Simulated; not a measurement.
# SnRu4: one candidate of a structure search, part 2 of 3

The task: take a trial cell of SnRu4 to zero force and stress.

DFT PBE, scalar-relativistic, plane waves, PAW. The steps go on from the part before.

## Step 4: Spin check on a coarse mesh

File input.yaml:

```yaml
crystal:
  lattice:
    - [4.7179753042, 0.0, 0.0]
    - [0.0, 4.7179753042, 0.0]
    - [0.0, 0.0, 4.7179753042]
  atoms:
    - { symbol: Sn, position: [0.0, 0.0, 0.0] }
    - { symbol: Ru, position: [0.5, 0.0, 0.0], spin: 1.0 }
    - { symbol: Ru, position: [0.0, 0.5, 0.0], spin: 1.0 }
    - { symbol: Ru, position: [0.0, 0.0, 0.5], spin: 1.0 }
    - { symbol: Ru, position: [0.5, 0.5, 0.5], spin: 1.0 }
basis:
  ecutwfc: 420
kpoints:
  mp_grid: { grid: [4, 4, 4] }
hamiltonian:
  xc: pbe
scf:
  occupations: { method: gaussian, width: 0.1 }
  lower_state_search: "off"
output:
  forces: true
  stress: true
  eigenvalues: true
  populations: true
magnetization:
  spin_polarized: true
```

The run is started by

```sh
$ dft run input.yaml --threads 1 --pin off --max-ram 2560MiB --backend cpu --events-out ev --progress --plain --runs-dir out
```

The log of the run (excerpt; [...] marks lines left out):

```text
[...]
SCF converged after 16 iterations
Magnetization: 5.0082 μB (41.5041 up, 36.4959 down)
Absolute magnetization: 5.2741 μB (∫|ρ↑−ρ↓|, with the PAW one-centre terms)
Spin contamination: 0.1858 ħ² per cell (⟨S²⟩ above its minimum at these occupations)
[...]
        0.000000       3.194919       0.000000
        0.000000       0.000000       3.194919
  P = ⅓ Tr σ = 3.1949 GPa (31.949 kbar)
--- Band table (eV; the first three rows and the last of 20) ---
[...]
--- Löwdin populations: 5 sites ---
  site symbol       q [e]    m [muB]
     0     Sn     13.8288    -0.0978
     1     Ru     16.0309     0.8585
     2     Ru     16.0309     0.8585
     3     Ru     16.0309     0.8585
     4     Ru     15.6732     2.5954
  spilling = 0.005195 (of n_electrons = 78.000000)
```

Wall time 20 s (1 thread of AMD EPYC (Zen 3), shared host); peak memory 0.43 GiB.

Per atom:

| atom | moment in the atom's sphere (μB) | Löwdin electrons |
| --- | --- | --- |
| Sn1 | -0.01 | 13.83 |
| Ru2 | 0.74 | 16.03 |
| Ru3 | 0.74 | 16.03 |
| Ru4 | 0.74 | 16.03 |
| Ru5 | 2.57 | 15.67 |

The Löwdin counts miss 0.41 of the 78 electrons, which the atomic orbitals do not span, so they are no charges.

The same cell is solved with trial moments on Ru. The largest site moment that stays is 2.57 μB and the cell's total 5.01 μB. The workflow keeps spin only above 0.25 μB on a site, so spin is kept from here on.

## Step 5: Relaxation on the finer mesh

The end of the coarse run is made exact in the group found at a tolerance of 0.06 Å and reduced to its primitive cell.

File input.yaml:

```yaml
crystal:
  lattice:
    - [4.7179753042, 0.0, 0.0]
    - [0.0, 4.7179753042, 0.0]
    - [0.0, 0.0, 4.7179753042]
  atoms:
    - { symbol: Sn, position: [0.0, 0.0, 0.0] }
    - { symbol: Ru, position: [0.5, 0.0, 0.0], spin: 0.81 }
    - { symbol: Ru, position: [0.0, 0.5, 0.0], spin: 0.81 }
    - { symbol: Ru, position: [0.0, 0.0, 0.5], spin: 0.81 }
    - { symbol: Ru, position: [0.5, 0.5, 0.5], spin: 2.82 }
basis:
  ecutwfc: 420
kpoints:
  mp_grid: { grid: [8, 8, 8] }
hamiltonian:
  xc: pbe
scf:
  occupations: { method: gaussian, width: 0.1 }
output:
  forces: true
  stress: true
  eigenvalues: true
  populations: true
magnetization:
  spin_polarized: true
relax:
  adjacent_minimum: "off"
  f_tol: 0.01
  max_steps: 80
  cell: { stress_tol: 0.05 }
```

The run is started by

```sh
$ dft run input.yaml --threads 1 --pin off --max-ram 2560MiB --backend cpu --events-out ev --progress --plain --runs-dir out
```

The log of the run:

```text
Warning: RAYON_NUM_THREADS=1 ignored (pool sized by the plan → 1); use --threads N
[... 9 set-up lines as earlier in the session ...]
Crystal: 5 atoms, lattice volume = 105.019 Å³
Basis set: ecut = 420 eV, 2103 PW (Γ), exchange–correlation on 64×64×64 points (8 copies of the dense FFT grid, shifted against one another)
Bands: 50, of which v1, the nominal top of the filled ones, is band 39 counted from 1 (38 counted from 0)
[... 1 set-up line as earlier in the session ...]
Space group: Pm-3m (ITA 221), of the structure as read, at distance tolerance 4.7e-5 Å
Magnetic group: BNS 221.92 (UNI 1594), of the structure as read, at distance tolerance 4.7e-5 Å
k-points: 35 of 512
[... 5 set-up lines as earlier in the session ...]
Initial density: superposition of atomic densities (chi_scale 0.1, normalization cell)
Starting moments: Σ|m| = 5.25 μB on 4 of 5 sites
[... 2 set-up lines as earlier in the session ...]
SCF iter   1: F=—  HF=-29528.991489 eV  |F-HF|=—  |Δ(HF+E_count)|=         —  Δρ=3.68e-2 (↑3.26e-2 ↓3.68e-2)  dr2=6.88e0  dr2_m=7.03e-2  M=4.633 μB ∫|m|=4.692 μB  β_m=0.30  ethr=3.10e-3  ⟨swp⟩=6.6  Hψ=13050  notcnv=0  defer=13
Mixer restart at iter 1: flushing history
preconditioner: auto → Kerker (q_TF=auto, 2.596 Å⁻¹)  [metal: Δε(μ)=0.002 eV  Ē_g=9.726 eV  σ=0.100 eV  W_gap=0.01  n_scr=26 (ndim 8)  ℏωp=24.6 eV  f_vac=0.000  D(μ)=8.68/eV (n_scr^D=92)]
spin=Collinear: Kerker preconditioning applied to the charge; magnetization (m = ρ↑ − ρ↓) channel mixes plain (no charge-response kernel on spin).
SCF iter   2: F=—  HF=-29527.855621 eV  |F-HF|=—  |Δ(HF+E_count)|=    1.14e0  Δρ=2.56e-2 (↑1.95e-2 ↓2.56e-2)  dr2=3.19e0  dr2_m=5.20e-2  M=4.655 μB ∫|m|=4.738 μB  β_m=0.56  ethr=3.10e-3  ⟨swp⟩=2.1  Hψ=4987  notcnv=0  defer=217
SCF iter   3: F=—  HF=-29527.380525 eV  |F-HF|=—  |Δ(HF+E_count)|=   4.75e-1  Δρ=7.92e-3 (↑7.92e-3 ↓7.09e-3)  dr2=2.87e-1  dr2_m=1.63e-2  M=4.702 μB ∫|m|=4.877 μB  β_m=0.78  ethr=3.10e-3  ⟨swp⟩=2.0  Hψ=5215  notcnv=0  defer=219
SCF iter   4: F=—  HF=-29527.373967 eV  |F-HF|=—  |Δ(HF+E_count)|=         —  Δρ=6.65e-3 (↑3.63e-3 ↓6.65e-3)  dr2=2.75e-2  dr2_m=2.22e-2  M=4.937 μB ∫|m|=5.170 μB  β_m=0.78  ethr=3.67e-4  ⟨swp⟩=2.6  Hψ=6670  notcnv=0  defer=209
Mixer restart at iter 4: flushing history
SCF iter   5: F=—  HF=-29527.393203 eV  |F-HF|=—  |Δ(HF+E_count)|=   1.92e-2  Δρ=3.94e-3 (↑3.31e-3 ↓3.94e-3)  dr2=7.25e-3  dr2_m=1.18e-2  M=5.043 μB ∫|m|=5.294 μB  β_m=0.89  ethr=3.53e-5  ⟨swp⟩=2.0  Hψ=6246  notcnv=0  defer=208
SCF iter   6: F=—  HF=-29527.394002 eV  |F-HF|=—  |Δ(HF+E_count)|=   7.99e-4  Δρ=1.11e-3 (↑8.67e-4 ↓1.11e-3)  dr2=1.35e-3  dr2_m=7.54e-4  M=5.172 μB ∫|m|=5.447 μB  β_m=0.95  ethr=9.30e-6  ⟨swp⟩=2.0  Hψ=6007  notcnv=0  defer=208
SCF iter   7: F=—  HF=-29527.393671 eV  |F-HF|=—  |Δ(HF+E_count)|=   3.31e-4  Δρ=7.45e-4 (↑3.94e-4 ↓7.45e-4)  dr2=1.17e-3  dr2_m=1.79e-4  M=5.222 μB ∫|m|=5.505 μB  β_m=0.97  ethr=1.74e-6  ⟨swp⟩=2.5  Hψ=6434  notcnv=0  defer=208
SCF iter   8: F=—  HF=-29527.394240 eV  |F-HF|=—  |Δ(HF+E_count)|=   5.69e-4  Δρ=3.18e-4 (↑2.37e-4 ↓3.18e-4)  dr2=2.96e-4  dr2_m=4.09e-5  M=5.220 μB ∫|m|=5.503 μB  β_m=0.99  ethr=1.50e-6  ⟨swp⟩=2.1  Hψ=4632  notcnv=0  defer=208
SCF iter   9: F=—  HF=-29527.394218 eV  |F-HF|=—  |Δ(HF+E_count)|=   2.22e-5  Δρ=8.52e-5 (↑8.52e-5 ↓8.20e-5)  dr2=1.93e-5  dr2_m=4.29e-6  M=5.221 μB ∫|m|=5.505 μB  β_m=0.99  ethr=3.80e-7  ⟨swp⟩=2.1  Hψ=4256  notcnv=0  defer=208
SCF iter  10: F=—  HF=-29527.394107 eV  |F-HF|=—  |Δ(HF+E_count)|=   1.11e-4  Δρ=3.98e-5 (↑1.78e-5 ↓3.98e-5)  dr2=2.87e-6  dr2_m=5.76e-7  M=5.223 μB ∫|m|=5.508 μB  β_m=0.99  ethr=2.48e-8  ⟨swp⟩=2.0  Hψ=5858  notcnv=0  defer=208
SCF iter  11: F=—  HF=-29527.394107 eV  |F-HF|=—  |Δ(HF+E_count)|=   4.56e-7  Δρ=1.08e-5 (↑8.07e-6 ↓1.08e-5)  dr2=3.78e-7  dr2_m=4.68e-8  M=5.225 μB ∫|m|=5.509 μB  β_m=1.00  ethr=3.68e-9  ⟨swp⟩=2.3  Hψ=5647  notcnv=0  defer=208
SCF iter  12: F=—  HF=-29527.394107 eV  |F-HF|=—  |Δ(HF+E_count)|=  1.93e-10  Δρ=3.81e-6 (↑3.81e-6 ↓2.27e-6)  dr2=7.38e-9  dr2_m=7.67e-9  M=5.225 μB ∫|m|=5.510 μB  β_m=1.00  ethr=4.84e-10  ⟨swp⟩=2.4  Hψ=5336  notcnv=0  defer=208
SCF iter  13: F=-29527.394107 eV  HF=-29527.394107 eV  |F-HF|=4.31e-8  |Δ(HF+E_count)|=   3.35e-9  Δρ=3.39e-6 (↑1.01e-6 ↓3.39e-6)  dr2=4.71e-8  dr2_m=1.70e-9  M=5.225 μB ∫|m|=5.510 μB  ethr=9.47e-12  ⟨swp⟩=8.8  Hψ=14532  notcnv=0
SCF 1 converged in 13 iterations: F = -29527.394107 eV  dr2 = 4.71e-8
relax step   1: F+E_penalty+E_count = -29527.39410731 eV  Δ(F+E_penalty+E_count) = +0.000e0 eV  max|allowed force component| = 2.524e-29 eV/Å  Δτ_max = 0.0000 Å  P = +3.296 GPa  Ω = 105.019 Å³  (13 SCF iters, dr2 threshold 1.00e-7 eV, accepted)
[... 18 lines left out ...]
relax step   2: F+E_penalty+E_count = -29527.43648291 eV  Δ(F+E_penalty+E_count) = -4.238e-2 eV  max|allowed force component| = 8.993e-30 eV/Å  Δτ_max = 0.0000 Å  P = +0.442 GPa  Ω = 109.028 Å³  energy of the carried Pulay correction = -2.554e-3 eV  (10 SCF iters, dr2 threshold 5.00e-7 eV, accepted)
[... 14 lines left out ...]
relax step   3: F+E_penalty+E_count = -29527.43691095 eV  Δ(F+E_penalty+E_count) = -4.280e-4 eV  max|allowed force component| = 1.583e-29 eV/Å  Δτ_max = 0.0000 Å  P = -0.033 GPa  Ω = 109.676 Å³  energy of the carried Pulay correction = -2.959e-3 eV  (9 SCF iters, dr2 threshold 4.89e-7 eV, accepted)
[... 16 lines left out ...]
relax step   4: F+E_penalty+E_count = -29527.43973464 eV  Δ(F+E_penalty+E_count) = -2.824e-3 eV  max|allowed force component| = 3.050e-29 eV/Å  Δτ_max = 0.0000 Å  P = -0.043 GPa  Ω = 109.676 Å³  stress off target by 4.28e-2 GPa  SCF on the basis re-selected at this cell (its energy is not comparable with the rows above)  (11 SCF iters)
basis re-selected at this cell: Δ(F+E_penalty+E_count) = -2.824e-3 eV, ΔP = -0.010 GPa vs the last step (what re-selecting the basis moved, of the pressure what is left beyond the Pulay correction that the steps carried, after the strain that the cell walked since its last selection, with what the two solves' SCF thresholds leave and, on support functions, any second-order correction that the steps lacked; it is no measure of the basis error at this ecutwfc). This SCF's stress stands 4.28e-2 GPa from its target on what of the cell is left free (relax.cell.stress_tol is 5.00e-2 GPa) and its largest allowed force component is 3.05e-29 eV/Å (relax.f_tol is 1.00e-2 eV/Å): within both
SCF converged after 11 iterations
Magnetization: 6.5719 μB (42.2859 up, 35.7141 down)
Absolute magnetization: 6.9256 μB (∫|ρ↑−ρ↓|, with the PAW one-centre terms)
Spin contamination: 0.1196 ħ² per cell (⟨S²⟩ above its minimum at these occupations)
Per-site moments (μB) at R_I (Å): [(-0.02674229514950724, 0.9872601071565933), (1.1663522701656794, 0.9872601071565933), (1.1663522701656788, 0.9872601071565933), (1.1663522701656808, 0.9872601071565933), (2.7036296623760356, 1.3961966331307694)]
Free energy (F): -29527.439735 eV
Harris-Foulkes:  -29527.439735 eV  (|F-HF|=2.18e-11)
Internal energy: -29527.401232 eV  (E = F + TS)
E sigma→0 (E₀):  -29527.420483 eV
Entropy (-TS):   -0.038503 eV (-7.701 meV/atom)
Fermi energy:    12.457219 eV
--- Per-component energies (eV) ---
  E_band       = -889.797074
  E_kinetic    = 2240.195563
  E_local      = -8549.985959  (includes V_loc(G=0)·N_el)
  E_nonlocal   = 1362.085018
  E_hartree    = 3176.235704
  E_xc         = -1132.784178
  E_vxc        = -1036.459306  (∫ρ·V_xc dr)
  E_paw        = -17990.653539  (= ΣΔE_a)
  E_vpaw       = -1258.103030  (= ΣTr[D̂ρ^β])
  E_aug_tail   = -0.000667  (compensation charges beyond the density's cutoff)
  E_ewald      = -8632.493175
  E_smearing   = -0.038503  (= −TS)
  E_closure    = 0.000000  (closes the sum)
  Σ components = -29527.439735   (vs F -29527.439735, Δ=0.00e0)
--- Forces (eV/Å), atoms counted from 1 ---
  atom   1  Sn    -0.00000000    -0.00000000    -0.00000000
  atom   2  Ru    -0.00000000     0.00000000    -0.00000000
  atom   3  Ru    -0.00000000     0.00000000     0.00000000
  atom   4  Ru     0.00000000    -0.00000000     0.00000000
  atom   5  Ru     0.00000000     0.00000000     0.00000000
  max |Σ_I F_I| component: 5.78e-29 eV/Å
--- Stress (GPa, compression-positive) ---
       -0.042768      -0.000000       0.000000
       -0.000000      -0.042768      -0.000000
        0.000000      -0.000000      -0.042768
  P = ⅓ Tr σ = -0.0428 GPa (-0.428 kbar)
--- Band table (eV; the first three rows and the last of 70) ---
  k-point 0 ↑: bands = ["-60.7530", "-59.8018", "-59.7943", "-59.7943", "-30.7643", "-30.7643", "-30.7643", "-29.9738", "-29.9738", "-29.9738", "-29.8222", "-29.8222", "-29.8222", "-29.8221", "-29.8221", "-29.8221", "-8.5513", "-8.5513", "-8.2705", "-8.2705", "-8.2705", "2.9419", "8.6217", "9.5464", "9.5464", "9.5625", "9.5625", "9.5625", "10.7135", "10.7135", "10.7135", "11.5281", "11.5281", "11.9716", "11.9716", "12.1153", "12.1153", "12.1153", "12.3739", "12.3739", "12.3739", "12.4134", "12.4134", "12.4134", "12.4643", "17.1200", "17.7475", "17.7475", "18.4183", "18.4183"]
[... 3 lines left out ...]
--- Relaxed structure (3 steps of the walk, 3 accepted, 1 SCFs on fresh bases) ---
  F+E_penalty+E_count = -29527.43973464 eV   max|allowed force component| = 3.050e-29 eV/Å   (the final SCF, on the basis selected at the relaxed cell)
  cell:  # Å, volume = 109.6763 Å³
    - [4.78671567106227, -6.821001886371462e-35, 8.9876730738071e-34]
    - [-6.821001886371462e-35, 4.78671567106227, 0.0]
    - [1.1555579666323415e-33, 0.0, 4.78671567106227]
  atoms:
    - { symbol: Sn, position: [7.812052121326864e-48, -5.102638897543725e-36, 6.803518530080164e-37] }
    - { symbol: Ru, position: [0.5, -1.7008796325260733e-36, -3.5718472282747046e-36] }
    - { symbol: Ru, position: [2.3974699449526995e-48, 0.5, -3.571847228279324e-36] }
    - { symbol: Ru, position: [8.189351071722487e-48, -4.4861855916318845e-48, 0.5] }
    - { symbol: Ru, position: [0.5, 0.5, 0.5] }
--- Löwdin populations: 5 sites ---
  site symbol       q [e]    m [muB]
     0     Sn     13.8676    -0.1641
     1     Ru     16.0137     1.3636
     2     Ru     16.0137     1.3636
     3     Ru     16.0137     1.3636
     4     Ru     15.6959     2.7238
  spilling = 0.005070 (of n_electrons = 78.000000)
```

Wall time 3.8 min (1 thread of AMD EPYC (Zen 3), shared host); peak memory 0.61 GiB.

Relaxation path:

| step | energy from step 1 (eV/cell) | largest force component (eV/Å) | pressure (GPa) | volume (Å³) |
| --- | --- | --- | --- | --- |
| 1 | 0.0000 | 0.0000 | 3.30 | 105.02 |
| 2 | -0.0424 | 0.0000 | 0.44 | 109.03 |
| 3 | -0.0428 | 0.0000 | -0.03 | 109.68 |
| 4 | -0.0456 | 0.0000 | -0.04 | 109.68 |

Step 1 is the start. Step 4 repeats the geometry before it on a plane-wave basis chosen anew for that cell, so its energy need not be comparable with the rows above.

|  | before | after | change |
| --- | --- | --- | --- |
| a (Å) | 4.718 | 4.787 | +1.5 % |
| b (Å) | 4.718 | 4.787 | +1.5 % |
| c (Å) | 4.718 | 4.787 | +1.5 % |
| volume (Å³/atom) | 21.00 | 21.94 | +4.4 % |
| shortest distance (Å) | 2.359 | 2.393 | +1.5 % |
| space group (0.01 Å) | Pm-3m | Pm-3m | same |

Forces and stress were held to the start's 48 operations: a distortion of lower symmetry was not tested.

Per atom:

| atom | moment in the atom's sphere (μB) | Löwdin electrons |
| --- | --- | --- |
| Sn1 | -0.03 | 13.87 |
| Ru2 | 1.17 | 16.01 |
| Ru3 | 1.17 | 16.01 |
| Ru4 | 1.17 | 16.01 |
| Ru5 | 2.70 | 15.70 |

The Löwdin counts miss 0.40 of the 78 electrons, which the atomic orbitals do not span, so they are no charges.

[end of part 2 of 3]
